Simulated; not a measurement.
# SrMg and its free atoms: a cohesive energy from free atoms

With the Python package of the program (0.2.0).

Typed at the interpreter:
```pycon
>>> from collections import Counter
>>> import warnings
>>> import dft as az
>>> PHASES = {
...     "SrMg": (
...         [[2.04180692, 1.17883777, 5.52241555], [-2.04180692, 1.17883777, 5.52241555], [0.0, -2.35767555, 5.52241555]],
...         [
...             ("Sr", [0.5, 0.5, 0.5]),
...             ("Mg", [0.0, 0.0, 0.0]),
...         ],
...     ),
... }
>>> def build(vectors, sites):
...     crystal = az.Crystal(lattice=az.Lattice.of(vectors))
...     for symbol, position in sites:
...         crystal = crystal.atom(symbol, position)
...     return crystal
...
>>> def counts(outcome):
...     return Counter(site.symbol for site in outcome.lattice.sites)
...
>>> UNPAIRED = {"Sr": 0, "Mg": 0}  # unpaired electrons of the free atoms
>>> def compute(name, crystal):
...     calc = (
...         crystal.calculation()
...         .functional(exchange="pbesol", correlation="pbesol")
...         .basis(530, xc_grid=2)
...         .accuracy("low")
...         .scf(tolerance=1e-09, max_iterations=200)
...         .kpoints(spacing=0.39)
...         .occupations("fermi_dirac", width=0.02)
...     )
...     if name.endswith(" atom"):
...         calc = calc.kpoints(1, 1, 1).occupations("fermi_dirac", width=0.01)
...         if UNPAIRED[name.split()[0]]:
...             calc = calc.spin("collinear")
...         return calc.run(threads=1, backend="cpu")
...     calc = calc.relax(force_tolerance=0.01, max_steps=60, cell=True)
...     return calc.run(threads=1, backend="cpu")
...
>>> warnings.simplefilter("ignore", az.DeckWarning)
>>> phases = {name: build(*cell) for name, cell in PHASES.items()}
>>> # a box with unlike edges lets an open shell break the spherical symmetry
>>> for element, moment in UNPAIRED.items():
...     phases[f"{element} atom"] = az.Lattice.orthorhombic(9.0, 9.5, 10.0).atom(element, (0.5, 0.5, 0.5), moment=moment or None)
...
>>> done = {}
>>> for name, crystal in phases.items():
...     done[name] = compute(name, crystal)
...     print(f"{name}: {done[name].report['energy_sigma0_ev']:.4f} eV, {len(done[name].lattice.sites)} atoms")
...
SrMg: -5404.0707 eV, 2 atoms
Sr atom: -3490.4977 eV, 1 atoms
Mg atom: -1910.3534 eV, 1 atoms
>>> for element in UNPAIRED:
...     atom = done[f"{element} atom"].report
...     print(f"{element} atom: {atom['energy_sigma0_ev']:.4f} eV, moment {atom['magnetization_mub']:.2f} muB")
...
Sr atom: -3490.4977 eV, moment 0.00 muB
Mg atom: -1910.3534 eV, moment 0.00 muB
>>> solid = done["SrMg"]
>>> n = counts(solid)
>>> binding = (sum(k * done[f"{e} atom"].report["energy_sigma0_ev"] for e, k in n.items()) - solid.report["energy_sigma0_ev"]) / sum(n.values())
>>> print(f"cohesive energy {binding:.3f} eV/atom = {96.4853 * binding:.0f} kJ/mol of atoms (no zero-point energy)")
cohesive energy 1.610 eV/atom = 155 kJ/mol of atoms (no zero-point energy)
```

The settings weren't tested for convergence. For the metals among these phases the mesh is modest: differences between phases can be off by up to 40 meV an atom. The program warned that this SCF threshold is loose for forces or stresses. The cells come from databases of deposited and of computed structures, and not all need be stable phases. Free atoms in a box carry small image and symmetry errors, and spin-orbit coupling is left out. The script silences the warnings on its input, which a real study should read. Hardware and time: 18 s on 1 thread of Intel(R) Xeon(R) Platinum 8259CL CPU @ 2.50GHz (Skylake/Cascade Lake) (shared host), peak memory 0.74 GiB.

(Lines on the test bed's own set-up are left out of the output.)
